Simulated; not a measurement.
# SiGeO (triplet): one geometry, many settings

What do other methods and options give for SiGeO (triplet) at this geometry, and how long do they take?

Method: the settings change from run to run; program: unnamed code, Gaussian basis.

26 further runs of the same task are left out: 4 for a known fault of the program, 11 that didn't finish, 11 set aside as unsound or not needed.

### 1 What is computed

The geometry is a PBE0/def2-TZVP stationary point (not a proven minimum). No spin-orbit coupling is included. The filled d shell of Ge may be among the frozen orbitals whatever the setting's name suggests; the logs give the count.

3 atoms, charge 0, spin multiplicity 3.

Atoms are counted from 1 here; the program's logs count them from 0.

Bond lengths: Ge1–Si2 2.335 Å, Si2–O3 1.514 Å. Angles: Ge1–Si2–O3 180.0°.

As a file:

```
Ge    0.0000    0.0000    2.0612
Si    0.0000    0.0000   -0.2737
O     0.0000    0.0000   -1.7875
```

### 2 CCSDT(Q) on ROHF/STO-3G

in.yaml reads:

```yaml
crystal:
  periodic: [false, false, false]
  atoms:
    - {symbol: Ge, position_ang: [0.000000, 0.000000, 2.061200]}
    - {symbol: Si, position_ang: [0.000000, 0.000000, -0.273700]}
    - {symbol: O, position_ang: [0.000000, 0.000000, -1.787500]}
basis:
  gaussian: {orbitals: STO-3G}
magnetization: {spin_polarized: false, initial_magnetization: 2}
correlation: {method: ccsdt_q, electrons: outside_noble_gas}
```

The run is started by

```console
> dft run in.yaml --threads 1 --pin off --events-out ev --progress --plain --max-ram 2393MiB
```

The program printed, shortened:

```text
Functional definition: HF
  name "HF"
  cite "Fock, Z. Phys. 61, 126 (1930) doi:10.1007/BF01340294"
  parent pbe
[...]
452 factors; integrals over basis functions are off by at most 5.0e-8 eV
[...]
mean field -65608.02495223 eV, -2411.0504462780 hartree, gradient 2.4e-6 eV, S^2 2.000000; 9 other end points of the search recorded, 0 dependent functions left out
[...]
determinant -65608.02495223 eV, -2411.0504462780 hartree, with singles and doubles -65612.22384777 eV, -2411.2047528429 hartree
determinant -65604.72014345 eV, -2410.9289967953 hartree, with singles and doubles -65608.74436932 eV, -2411.0768843684 hartree
determinant -65604.56269575 eV, -2410.9232106991 hartree, with singles and doubles -65609.03837691 eV, -2411.0876889480 hartree
determinant -65600.99553273 eV, -2410.7921198762 hartree, with singles and doubles -65604.44823850 eV, -2410.9190044726 hartree
20 core orbitals not correlated, not the lowest: weight in the atoms' cores, before any rotation towards them, 0.852 or more for the frozen orbitals, at most 0.120 for the correlated occupied ones
reference -65608.02495223 eV, -2411.0504462780 hartree; 8, 6 occupied and 4, 6 virtual orbitals, 452 factors
second order -4.30500016 eV of doubles, -0.02425360 eV of singles
cycle   1  -3.40292386 eV  change    9.3e-1 eV  update   2.6e-1
[...]
cycle  21  -4.75686822 eV  change    5.6e-7 eV  update   7.5e-7
perturbative correction 0.07361932 eV, 0.0027054603 hartree
Total energy: -65612.70820113 eV, -2411.2225525005 hartree
```

Run time: 8.5 s. Hardware: 1 thread of Arm Neoverse V1, shared host.

From the report: correlation -4.6832 eV; T1 0.036; largest double amplitude 0.12.

### 3 BCCD on UHF/cc-pVDZ

in.yaml reads:

```yaml
crystal:
  periodic: [false, false, false]
  atoms:
    - {symbol: Ge, position_ang: [0.000000, 0.000000, 2.061200]}
    - {symbol: Si, position_ang: [0.000000, 0.000000, -0.273700]}
    - {symbol: O, position_ang: [0.000000, 0.000000, -1.787500]}
basis:
  gaussian: {orbitals: cc-pVDZ}
magnetization: {spin_polarized: true, initial_magnetization: 2}
correlation: {method: bccd, electrons: outside_noble_gas}
output: {forces: true}
```

The command is unchanged.

The program printed, shortened:

```text
Functional definition: HF
  name "HF"
  cite "Fock, Z. Phys. 61, 126 (1930) doi:10.1007/BF01340294"
  parent pbe
[...]
643 factors; integrals over basis functions are off by at most 6.4e-4 eV
[...]
mean field -66371.10143233 eV, -2439.0929896898 hartree, gradient 2.9e-6 eV, S^2 2.026385; 4 other end points of the search recorded, 0 dependent functions left out
determinant -66371.10143233 eV, -2439.0929896898 hartree, with singles and doubles -66380.49232634 eV, -2439.4380986791 hartree
determinant -66368.09994335 eV, -2438.9826870044 hartree, with singles and doubles -66377.51841243 eV, -2439.3288093590 hartree
determinant -66367.90899362 eV, -2438.9756697310 hartree, with singles and doubles -66377.31718714 eV, -2439.3214144659 hartree
20 core orbitals not correlated: weight in the atoms' cores, before any rotation towards them, 1.000 or more for the frozen orbitals, at most 0.000 for the correlated occupied ones
reference -66371.10143233 eV, -2439.0929896898 hartree; 8, 6 occupied and 31, 33 virtual orbitals, 643 factors
second order -8.95655509 eV of doubles, -0.00000000 eV of singles
cycle   1  -9.30157139 eV  change    8.9e-2 eV  update   3.2e-2
[...]
cycle  14  -9.32701320 eV  change    2.9e-8 eV  update   9.5e-7
[...]
Total energy: -66380.42844553 eV, -2439.4357511030 hartree
Atom 0 at     0.000000     0.000000     2.061200 Å, force     0.000000     0.000000     0.598784 eV/Å
Atom 1 at     0.000000     0.000000    -0.273700 Å, force    -0.000000    -0.000000     0.936719 eV/Å
Atom 2 at     0.000000     0.000000    -1.787500 Å, force    -0.000000     0.000000    -1.535503 eV/Å
Dipole moment:     0.000000    -0.000000     0.486651 e Å
```

Run time: 17 s. Hardware: 1 thread of Arm Neoverse V1, shared host.

From the report: ⟨S²⟩ of the determinant 2.026 (pure triplet: 2.00); correlation -9.3270 eV; largest double amplitude 0.06.

### 4 BCCD(T)/def2-SVP

in.yaml reads:

```yaml
crystal:
  periodic: [false, false, false]
  atoms:
    - {symbol: Ge, position_ang: [0.000000, 0.000000, 2.061200]}
    - {symbol: Si, position_ang: [0.000000, 0.000000, -0.273700]}
    - {symbol: O, position_ang: [0.000000, 0.000000, -1.787500]}
basis:
  gaussian: {orbitals: def2-SVP}
magnetization: {spin_polarized: false, initial_magnetization: 2}
hamiltonian: {xc: {name: PBE0}}
correlation: {method: bccd_t, electrons: outside_noble_gas}
scf: {lower_state_search: off}
output: {forces: true}
```

Launched as before.

The program printed, shortened:

```text
Functional definition: PBE0
  name "PBE0"
  cite "Adamo & Barone, J. Chem. Phys. 110, 6158 (1999) doi:10.1063/1.478522"
  cite "Perdew, Burke & Ernzerhof, Phys. Rev. Lett. 77, 3865 (1996) doi:10.1103/PhysRevLett.77.3865"
  parent pbe
[...]
610 factors; integrals over basis functions are off by at most 6.3e-4 eV
[...]
mean field -66417.47933751 eV, -2440.7973462691 hartree, gradient 2.1e-6 eV, S^2 2.000000; 0 other end points of the search recorded, 0 dependent functions left out
20 core orbitals not correlated: weight in the atoms' cores, before any rotation towards them, 0.999 or more for the frozen orbitals, at most 0.000 for the correlated occupied ones
reference -66359.72661319 eV, -2438.6749727964 hartree; 8, 6 occupied and 36, 38 virtual orbitals, 610 factors
second order -9.77187524 eV of doubles, -0.42141931 eV of singles
cycle   1  -9.06901453 eV  change     1.1e0 eV  update   2.0e-1
[...]
cycle  16  -9.87418443 eV  change    1.2e-8 eV  update   1.1e-6
perturbative correction -0.50595422 eV, -0.0185934746 hartree
[...]
Total energy: -66370.10675184 eV, -2439.0564358559 hartree
Atom 0 at     0.000000     0.000000     2.061200 Å, force     0.000000     0.000000     0.509091 eV/Å
Atom 1 at     0.000000     0.000000    -0.273700 Å, force    -0.000000     0.000000     1.002760 eV/Å
Atom 2 at     0.000000     0.000000    -1.787500 Å, force    -0.000000    -0.000000    -1.511850 eV/Å
Dipole moment:    -0.000000    -0.000000     0.435687 e Å
Checks for a lower state left out: starts, cluster_reference, orbital_swaps, neighbouring_geometries, increment
```

Wall time 15 s (1 thread of Arm Neoverse V1, shared host).

From the report: correlation -10.3801 eV; largest double amplitude 0.06.

### 5 MP2 on UHF/cc-pVDZ

in.yaml reads:

```yaml
crystal:
  periodic: [false, false, false]
  atoms:
    - {symbol: Ge, position_ang: [0.000000, 0.000000, 2.061200]}
    - {symbol: Si, position_ang: [0.000000, 0.000000, -0.273700]}
    - {symbol: O, position_ang: [0.000000, 0.000000, -1.787500]}
basis:
  gaussian: {orbitals: cc-pVDZ}
magnetization: {spin_polarized: true, initial_magnetization: 2}
hamiltonian: {pseudopotentials: {relativity: none}}
correlation: {method: mp2, electrons: valence}
scf: {lower_state_search: light}
```

Same command.

The program printed, shortened:

```text
Functional definition: HF
  name "HF"
  cite "Fock, Z. Phys. 61, 126 (1930) doi:10.1007/BF01340294"
  parent pbe
[...]
643 factors; integrals over basis functions are off by at most 6.4e-4 eV
[...]
mean field -66371.10143233 eV, -2439.0929896898 hartree, gradient 2.9e-6 eV, S^2 2.026385; 2 other end points of the search recorded, 0 dependent functions left out
15 core orbitals not correlated: weight in the atoms' cores, before any rotation towards them, 1.000 or more for the frozen orbitals, at most 0.000 for the correlated occupied ones
reference -66371.10143233 eV, -2439.0929896898 hartree; 13, 11 occupied and 31, 33 virtual orbitals, 643 factors
second order -9.42697460 eV of doubles, -0.00000000 eV of singles
Total energy: -66380.52840693 eV, -2439.4394246164 hartree
```

Wall time 2.9 s (1 thread of Arm Neoverse V1, shared host).

From the report: ⟨S²⟩ of the determinant 2.026 (pure triplet: 2.00).

### 6 BCCD on UHF/cc-pVDZ

in.yaml reads:

```yaml
crystal:
  periodic: [false, false, false]
  atoms:
    - {symbol: Ge, position_ang: [0.000000, 0.000000, 2.061200]}
    - {symbol: Si, position_ang: [0.000000, 0.000000, -0.273700]}
    - {symbol: O, position_ang: [0.000000, 0.000000, -1.787500]}
basis:
  gaussian: {orbitals: cc-pVDZ, fitting: {mean_field: def2-universal-jkfit}}
magnetization: {spin_polarized: true, initial_magnetization: 2}
correlation: {method: bccd, electrons: outside_noble_gas}
```

The command is unchanged.

The program printed, shortened:

```text
Functional definition: HF
  name "HF"
  cite "Fock, Z. Phys. 61, 126 (1930) doi:10.1007/BF01340294"
  parent pbe
[...]
471 factors; integrals over basis functions are off by at most 9.0e-2 eV
[...]
mean field -66371.09840554 eV, -2439.0928784574 hartree, gradient 2.4e-6 eV, S^2 2.026384; 3 other end points of the search recorded, 0 dependent functions left out
determinant -66371.09840554 eV, -2439.0928784574 hartree, with singles and doubles -66380.49118456 eV, -2439.4380567197 hartree
determinant -66368.09746724 eV, -2438.9825960090 hartree, with singles and doubles -66377.51749601 eV, -2439.3287756810 hartree
20 core orbitals not correlated: weight in the atoms' cores, before any rotation towards them, 1.000 or more for the frozen orbitals, at most 0.000 for the correlated occupied ones
reference -66371.09840554 eV, -2439.0928784574 hartree; 8, 6 occupied and 31, 33 virtual orbitals, 471 factors
second order -8.95847814 eV of doubles, -0.00000000 eV of singles
cycle   1  -9.30350644 eV  change    8.9e-2 eV  update   3.2e-2
[...]
cycle  10  -9.32894186 eV  change   -4.3e-6 eV  update   1.3e-5
Total energy: -66380.42734740 eV, -2439.4357107473 hartree
```

Wall time 10 s (1 thread of Arm Neoverse V1, shared host).

From the report: ⟨S²⟩ of the determinant 2.026 (pure triplet: 2.00); correlation -9.3289 eV; largest double amplitude 0.06.

### 7 NEVPT2(8,5)/cc-pVDZ

in.yaml reads:

```yaml
crystal:
  periodic: [false, false, false]
  atoms:
    - {symbol: Ge, position_ang: [0.000000, 0.000000, 2.061200]}
    - {symbol: Si, position_ang: [0.000000, 0.000000, -0.273700]}
    - {symbol: O, position_ang: [0.000000, 0.000000, -1.787500]}
basis:
  gaussian: {orbitals: cc-pVDZ}
magnetization: {spin_polarized: false, initial_magnetization: 2}
correlation: {method: sc_nevpt2, electrons: outside_noble_gas, active_space: {window: {electrons: 8, orbitals: 5}, states: [{multiplicity: 3, weights: [1, 1, 1, 1]}]}}
output: {forces: true}
```

Launched as before.

The program printed, shortened:

```text
Functional definition: HF
  name "HF"
  cite "Fock, Z. Phys. 61, 126 (1930) doi:10.1007/BF01340294"
  parent pbe
[...]
1088 factors; integrals over basis functions are off by at most 1.8e-7 eV
[...]
mean field -66370.98590225 eV, -2439.0887440376 hartree, gradient 2.7e-6 eV, S^2 2.000000; 0 other end points of the search recorded, 0 dependent functions left out
reference -66370.98590225 eV, -2439.0887440376 hartree; 28, 26 occupied and 31, 33 virtual orbitals, 1088 factors
state -66369.17720972 eV, -2439.0222758131 hartree
state -66367.52517271 eV, -2438.9615645729 hartree
state -66367.52517271 eV, -2438.9615645729 hartree
state -66367.46962766 eV, -2438.9595233298 hartree
state -66369.17720972 eV, -2439.0222758131 hartree; corrected -66378.29315066 eV, -2439.3572804639 hartree
state -66367.52517271 eV, -2438.9615645729 hartree; corrected -66374.90184925 eV, -2439.2326524354 hartree
[...]
state -66370.39873105 eV, -2439.0671658942 hartree; corrected -66379.78794596 eV, -2439.4122131779 hartree
state -66367.12970478 eV, -2438.9470313943 hartree; corrected -66376.88737237 eV, -2439.3056190645 hartree
state -66367.10349163 eV, -2438.9460680790 hartree; corrected -66376.79879236 eV, -2439.3023638091 hartree
state -66365.74105031 eV, -2438.8959992839 hartree; corrected -66375.77175048 eV, -2439.2646207162 hartree
[...]
WARN: the results are in doubt because another end's mean lies 0.331 eV lower, and its corrected mean 1.576 eV higher
Total energy: -66377.31146530 eV, -2439.3212041919 hartree
Atom 0 at     0.000000     0.000000     2.061200 Å, force    -0.000000    -0.000000    -1.437359 eV/Å
Atom 1 at     0.000000     0.000000    -0.273700 Å, force     0.000001     0.000000     6.432666 eV/Å
Atom 2 at     0.000000     0.000000    -1.787500 Å, force    -0.000000    -0.000000    -4.995307 eV/Å
Dipole moment:    -0.000000    -0.000000     0.255099 e Å
In doubt: another end's mean lies 0.331 eV lower, and its corrected mean 1.576 eV higher
```

Wall time 24 s (1 thread of Arm Neoverse V1, shared host).

From the report: 13 determinants; active occupations (of the averaged states) 2.00, 1.75, 1.50, 1.50, 1.25. Mind the lines of doubt at the end of the log.

### 8 All runs side by side

 † marks a result that the program doubts.

```tsv
level	correlated	functions	energy (eV)	time
CCSDT(Q) on ROHF/STO-3G	outside noble gas	32	-65612.7082	8.5 s
BCCD on UHF/cc-pVDZ	outside noble gas	59	-66380.4284	17 s
BCCD(T)/def2-SVP (on PBE0 orbitals)	outside noble gas	64	-66370.1068	15 s
MP2 on UHF/cc-pVDZ	valence	59	-66380.5284	2.9 s
BCCD on UHF/cc-pVDZ	outside noble gas	59	-66380.4273	10 s
NEVPT2(8,5)/cc-pVDZ (mean of several states) †	outside noble gas	59	-66377.3115	24 s
```

### 9 Results

| quantity | value |
| --- | --- |
| runs | 6 |
| quickest | MP2 on UHF/cc-pVDZ, 2.9 s |
| slowest | NEVPT2(8,5)/cc-pVDZ (mean of several states) †, 24 s |

In words: Total energies in different bases, with other cores or another treatment of relativity can't be set against each other. NEVPT2(8,5)/cc-pVDZ (mean of several states) † took 8 times as long as MP2 on UHF/cc-pVDZ; the jobs differ in more than the method.
